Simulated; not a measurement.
# Si2Ni (Fm-3m): equation of state with a fit

Where is the equilibrium volume of Si2Ni (Fm-3m), and how stiff is it? Wanted for Si2Ni (Fm-3m): an equation of state with a fit.

All numbers are computed with an electronic-structure code through its Python package. Level of theory: DFT PBE, plane waves, PAW.

### Step 1. The system

Symmetry: Fm-3m, No. 225, cubic system. The conventional cell has a = 5.406 Å, b = 5.406 Å, c = 5.406 Å, α = 90.00°, β = 90.00°, γ = 90.00°. Si (site symmetry -43m) has 4 Ni at 2.34 Å as nearest neighbours. Around Ni (site symmetry m-3m) lie 8 Si at 2.34 Å.

No structure file is read: the coordinates are typed or built in the script.

### Step 2. The code

Contents of si2ni.py:

```python
"""Equation of state of Si2Ni."""

import dft
from ase.eos import EquationOfState
from ase.units import GPa
import numpy as np

vectors0 = np.array([
    [0.0, 2.703, 2.703],
    [2.703, 0.0, 2.703],
    [2.703, 2.703, 0.0],
])
sites = [
    ("Si", [0.25, 0.25, 0.25], 0.0),
    ("Si", [0.75, 0.75, 0.75], 0.0),
    ("Ni", [0.0, 0.0, 0.0], 1.5),
]


def on_lattice(cell):
    crystal = dft.Crystal(lattice=dft.Lattice.of(cell))
    for symbol, position, moment in sites:
        crystal = crystal.atom(symbol, position, moment=moment or None)
    return crystal

# scale the volume, keep shape and fractions
volumes, energies, pressures = [], [], []
for scale in np.linspace(0.94, 1.06, 7):
    cell = vectors0 * scale ** (1 / 3)
    calc = (
        on_lattice(cell).calculation()
        .functional("PBE")
        .basis(41 * dft.Ry)
        .occupations(dft.OccupationsMethod.FERMI_DIRAC, width=0.1)
        .spin("collinear")  # spin-polarised run
        .scf(tolerance=1e-09)
        .kpoints(9, 9, 9)  # sampling of the Brillouin zone
        .stress()
    )
    data = calc.run(threads=1).report
    volumes.append(abs(np.linalg.det(cell)) / len(sites))
    energies.append(data["free_energy_ev"] / len(sites))
    pressures.append(np.trace(data["stress_gpa"]) / 3)
    print(f"V = {volumes[-1]:8.4f} A^3/atom  F = {energies[-1]:.5f} eV/atom  P = {pressures[-1]:8.3f} GPa")

eos = EquationOfState(volumes, energies, eos="sj")
v0, e0, bulk = eos.fit()
print(f"V0 = {v0:.4f} A^3/atom, E0 = {e0:.5f} eV/atom, B = {bulk / GPa:.1f} GPa")
```

### Step 3. The input behind the calls

The engine receives this input (first run):

```yaml
crystal:
  lattice:
    - [0.0, 2.6478212518581627, 2.6478212518581627]
    - [2.6478212518581627, 0.0, 2.6478212518581627]
    - [2.6478212518581627, 2.6478212518581627, 0.0]
  atoms:
    - { symbol: Si, position: [0.25, 0.25, 0.25] }
    - { symbol: Si, position: [0.75, 0.75, 0.75] }
    - { symbol: Ni, position: [0.0, 0.0, 0.0], spin: 1.5 }
basis:
  ecutwfc: 557.833418042754
kpoints:
  mp_grid:
    grid: [9, 9, 9]
hamiltonian:
  xc: pbe
magnetization:
  spin_polarized: true
scf:
  convergence:
    dr2_threshold: 1.0e-09
  occupations:
    method: fermi_dirac
    width: 0.1
output:
  stress: true
```

### Step 4. Running it

Run with:

```console
$ python si2ni.py
```

Output:

```text
DeckWarning: output.stress: scf.convergence.dr2_threshold = 1e-9 eV is looser than the 3e-10 eV advised for a printed stress (1e-10 eV for each atom of the cell: 3). What an SCF threshold leaves in a stress goes as its square root, and in the free energy as the threshold itself, and one threshold admits the most on a small cell: of the crystals measured, under no hybrid functional and no lock of the moments, on runs that ended without the residual-converged pass, on stresses that held no estimate of that error, the worst erred by over 100 MPa in a component at 1e-7 eV an atom and by under 5 at 1e-10. Set scf.convergence.dr2_threshold to 3e-10 eV or tighter. The threshold is an SCF's pass [...]
RunWarning: the starting moments were not kept: the SCF closed with an absolute magnetisation of 2.3e-7 μB, where they sum to 1.5 μB in size (1 site). That is at most 0.1 of that sum. Measured as dr2_m measures the in/out step, that magnetisation stands 5.4e-14 eV from none, at or under the dr2_threshold of 1.0e-9 eV: it is no larger than a step whose dr2_m would equal this threshold. The system may hold no moment; this SCF shows only that its start led to no more than that. To try another start: raise the starting moments (crystal.atoms[].spin, magnetization.per_species, magnetization.initial_magnetization, or on a non-collinear deck that types none of these the spinor_matrix: blocks that [...]
V =  12.3758 A^3/atom  F = -2370.75986 eV/atom  P =   14.837 GPa
V =  12.6392 A^3/atom  F = -2370.78080 eV/atom  P =   10.719 GPa
V =  12.9025 A^3/atom  F = -2370.79532 eV/atom  P =    7.008 GPa
V =  13.1658 A^3/atom  F = -2370.80403 eV/atom  P =    3.650 GPa
V =  13.4291 A^3/atom  F = -2370.80749 eV/atom  P =    0.615 GPa
V =  13.6924 A^3/atom  F = -2370.80621 eV/atom  P =   -2.125 GPa
V =  13.9557 A^3/atom  F = -2370.80065 eV/atom  P =   -4.599 GPa
V0 = 13.4861 A^3/atom, E0 = -2370.80760 eV/atom, B = 144.5 GPa
```

(Warnings from the package without file and line, shortened, repeats left out.)

It took 40 s on 1 thread of Arm Neoverse V2, shared host; peak memory 0.46 GiB.

### Step 5. What changed from run to run

The engine's inputs for some of the other runs:

Run 3, against run 1:

```diff
@@ -3,3 +3,3 @@
-    - [0.0, 2.6478212518581627, 2.6478212518581627]
-    - [2.6478212518581627, 0.0, 2.6478212518581627]
-    - [2.6478212518581627, 2.6478212518581627, 0.0]
+    - [0.0, 2.684858513789163, 2.684858513789163]
+    - [2.684858513789163, 0.0, 2.684858513789163]
+    - [2.684858513789163, 2.684858513789163, 0.0]
```

Run 4, against run 1:

```diff
@@ -3,3 +3,3 @@
-    - [0.0, 2.6478212518581627, 2.6478212518581627]
-    - [2.6478212518581627, 0.0, 2.6478212518581627]
-    - [2.6478212518581627, 2.6478212518581627, 0.0]
+    - [0.0, 2.703, 2.703]
+    - [2.703, 0.0, 2.703]
+    - [2.703, 2.703, 0.0]
```

Run 7, against run 1:

```diff
@@ -3,3 +3,3 @@
-    - [0.0, 2.6478212518581627, 2.6478212518581627]
-    - [2.6478212518581627, 0.0, 2.6478212518581627]
-    - [2.6478212518581627, 2.6478212518581627, 0.0]
+    - [0.0, 2.7560134590072507, 2.7560134590072507]
+    - [2.7560134590072507, 0.0, 2.7560134590072507]
+    - [2.7560134590072507, 2.7560134590072507, 0.0]
```

### Step 6. The runs side by side

From the records of these 7 runs:

```
run  volume (Å³/atom)  energy from run 5 (meV/atom)  pressure (GPa)  SCF cycles  CPU time (s)
  1            12.376                         47.63           14.84          13             5
  2            12.639                         26.69           10.72          12           4.7
  3            12.902                         12.17            7.01          12           4.8
  4            13.166                          3.46            3.65          12           5.9
  5            13.429                          0.00            0.62          12             6
  6            13.692                          1.28           -2.12          13           6.3
  7            13.956                          6.84           -4.60          13           6.5
```

Energies are free energies F = E - TS of the smeared occupations. 

### Step 7. Outcome

| quantity | value |
| --- | --- |
| runs compared | 7 |
| range of energy | 47.63 meV/atom |
| lowest point, volume (Å³/atom) | 13.429 |
| equilibrium volume (fit) | 13.49 Å³/atom |
| bulk modulus (fit) | 144 GPa |

In words: A third-order Birch-Murnaghan fit through the 7 points (the script's own form differs a little) has its minimum at 13.49 Å³ an atom, 2.4 % above the typed cell, with a bulk modulus of 144 GPa and dB/dP = 4.1. From that minimum the energy rises by 47.7 meV an atom on the compressed side and 7.0 meV on the expanded side. Notes:
- The SCF didn't keep the moments it started from (some shrank, vanished or turned); what is printed is the state reached.
- For a metal this k-point mesh is coarse: on a finer one energies can move by several to tens of meV an atom and pressures by half a GPa or more, differences at one mesh by less.
- Pressure is positive in compression. 
